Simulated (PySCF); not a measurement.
# CaCl (calcium monochloride) at UBLYP/pc-0

Aim: the vertical doublet–quartet gap of CaCl (calcium monochloride) at UBLYP/pc-0, from 2 runs. The job is set up through a Python script.

Program for the calculation: PySCF 2.14.0.

2 further runs of the same task are left out: 2 set aside as unsound or not needed.

## 1. The structure to begin with

The species is CaCl (2 atoms), meant as a doublet with charge 0. As SMILES, `[Cl][Ca]`. Geometry: a GFN2-xTB relaxation, a rough one for these elements and not checked as a minimum.

Bond lengths: Cl1–Ca2 2.364 Å.

## 2. A single-point energy at UBLYP/pc-0

Contents of input.py:

```python
from pyscf import gto, dft

mol = gto.M(
    atom=[
    ('Cl', (0.000000, 0.000000, 0.000000)),
    ('Ca', (0.000000, 0.000000, 2.364380)),
],
    verbose=4,
    max_memory=1860,
    spin=1,
    basis='pc-0',
    charge=0,
)

ks = dft.UKS(mol)
ks.xc = 'blyp'
ks.conv_tol = 1e-10
ks.grids.level = 4
ks.kernel()
if not ks.converged:
    ks = ks.newton().run(ks.mo_coeff, ks.mo_occ)

energy = ks.e_tot
print(f'total energy: {energy:.8f} hartree')
```

Launch:

```sh
$ OMP_NUM_THREADS=1 python input.py
```

Standard output:

```text
PySCF version 2.14.0

[INPUT] num. atoms = 2
[INPUT] num. electrons = 37
[INPUT] charge = 0
[INPUT] spin (= nelec alpha-beta = 2S) = 1
[INPUT] symmetry False subgroup None
[INPUT] Mole.unit = angstrom
[INPUT] Symbol           X                Y                Z      unit          X                Y                Z       unit  Magmom
[INPUT]  1 Cl     0.000000000000   0.000000000000   0.000000000000 AA    0.000000000000   0.000000000000   0.000000000000 Bohr   0.0
[INPUT]  2 Ca     0.000000000000   0.000000000000   2.364380000000 AA    0.000000000000   0.000000000000   4.468030654399 Bohr   0.0

nuclear repulsion = 76.09616546951
number of shells = 4
number of NR pGTOs = 55
number of NR cGTOs = 27
basis = pc-0
ecp = {}

******** <class 'pyscf.dft.uks.UKS'> ********
method = UKS
initial guess = minao
damping factor = 0
level_shift factor = 0
DIIS = <class 'pyscf.scf.diis.CDIIS'>
diis_start_cycle = 1
diis_space = 8
diis_damp = 0
SCF conv_tol = 1e-10
SCF conv_tol_grad = None
SCF max_cycles = 50
direct_scf = True
direct_scf_tol = 1e-13
number electrons alpha = 19  beta = 18
XC library pyscf.dft.libxc version 7.0.0
    S. Lehtola, C. Steigemann, M. J.T. Oliveira, and M. A.L. Marques.,  SoftwareX 7, 1–5 (2018)
XC functionals = blyp
    A. D. Becke.,  Phys. Rev. A 38, 3098 (1988)
    C. Lee, W. Yang, and R. G. Parr.,  Phys. Rev. B 37, 785 (1988)
    B. Miehlich, A. Savin, H. Stoll, and H. Preuss.,  Chem. Phys. Lett. 157, 200 (1989)
radial grids:
    Treutler-Ahlrichs [JCP 102, 346 (1995); DOI:10.1063/1.469408] (M4) radial grids

becke partition: Becke, JCP 88, 2547 (1988); DOI:10.1063/1.454033
pruning grids: <function nwchem_prune>
grids dens level: 4
symmetrized grids: False
atomic radii adjust function: <function treutler_atomic_radii_adjust>
small_rho_cutoff = 0
Set gradient conv threshold to 1e-05
tot grids = 58688
init E= -1136.74567357739

WARN: 1 small eigenvectors of overlap matrix removed because of linear dependency between AOs.

[... the frontier-level lines of each cycle are left out ...]

cycle= 1 E= -1137.02601374063  delta_E= -0.28  |g|= 0.268  |ddm|=  404
cycle= 2 E= -1136.48521947809  delta_E= 0.541  |g|= 0.823  |ddm|= 1.86
cycle= 3 E= -1137.08319806476  delta_E= -0.598  |g|= 0.0228  |ddm|= 1.51
cycle= 4 E= -1137.08390793513  delta_E= -0.00071  |g|= 0.014  |ddm|= 0.166
cycle= 5 E= -1137.08416829969  delta_E= -0.00026  |g|= 0.000328  |ddm|= 0.0437
cycle= 6 E= -1137.08416842217  delta_E= -1.22e-07  |g|= 3.93e-05  |ddm|= 0.00102
cycle= 7 E= -1137.08416842458  delta_E= -2.41e-09  |g|= 2.78e-06  |ddm|= 0.000179
cycle= 8 E= -1137.08416842459  delta_E= -7.73e-12  |g|= 3.14e-07  |ddm|= 8.74e-06
Extra cycle  E= -1137.08416842459  delta_E= -4.55e-13  |g|= 3.84e-07  |ddm|= 1.15e-06
converged SCF energy = -1137.08416842459  <S^2> = 0.75042521  2S+1 = 2.0004252
total energy: -1137.08416842 hartree
```

Run time: 2.5 s. Hardware: 1 thread of Arm Neoverse V1, shared host; peak memory 0.18 GiB.

## 3. The quartet

Contents of start.xyz:

```xyz
2

Cl     0.000000     0.000000     0.000000
Ca     0.000000     0.000000     2.364380
```

Contents of job.py:

```python
from pyscf import gto, dft

molecule = gto.Mole()
molecule.atom = 'start.xyz'
molecule.spin = 3
molecule.verbose = 3
molecule.max_memory = 1860
molecule.basis = 'pc-0'
molecule.build()

ks = dft.UKS(molecule, xc='blyp')
ks.grids.level = 4
ks.conv_tol = 1e-10
ks.kernel()
if not ks.converged:
    ks = ks.newton().run(ks.mo_coeff, ks.mo_occ)

e_tot = ks.e_tot
print('E = %.10f Eh' % e_tot)
```

Launch:

```sh
$ OMP_NUM_THREADS=1 python job.py
```

Standard output:

```text
WARN: 1 small eigenvectors of overlap matrix removed because of linear dependency between AOs.

WARN: HOMO -0.00514934305923013 >= LUMO -0.359434921195738

WARN: HOMO -0.0097255655917623 >= LUMO -0.351980844850776

WARN: HOMO -0.0117575306047766 >= LUMO -0.344609838332375

WARN: HOMO -0.012242861025176 >= LUMO -0.345463366243718

WARN: HOMO -0.0123390381402969 >= LUMO -0.345486365475287

WARN: HOMO -0.012334387807705 >= LUMO -0.34542961926536

WARN: HOMO -0.0123301955396999 >= LUMO -0.345415084418748

WARN: HOMO -0.0123298191009165 >= LUMO -0.345419534313909

WARN: HOMO -0.0123300746577231 >= LUMO -0.345419145491649

converged SCF energy = -1136.83180530541  <S^2> = 3.750097  2S+1 = 4.0000485
E = -1136.8318053054 Eh
```

Wall time 2.5 s (1 thread of Arm Neoverse V1, shared host); peak memory 0.18 GiB.

## 4. Results

At UBLYP/pc-0:

```
                                        quantity           value
                           doublet: total energy  -1137.08417 Eh
                          doublet: dipole moment          5.15 D
     doublet: HOMO energy (highest over α and β)        -3.67 eV
      doublet: LUMO energy (lowest over α and β)        -2.90 eV
                                   doublet: ⟨S²⟩           0.750
                           quartet: total energy  -1136.83181 Eh
                          quartet: dipole moment          1.98 D
     quartet: HOMO energy (highest over α and β)        -0.34 eV
                                   quartet: ⟨S²⟩           3.750
vertical energy of the quartet above the doublet        6.867 eV
```

**Reading.** At this shape the quartet lies 6.87 eV (158 kcal/mol) above the doublet.
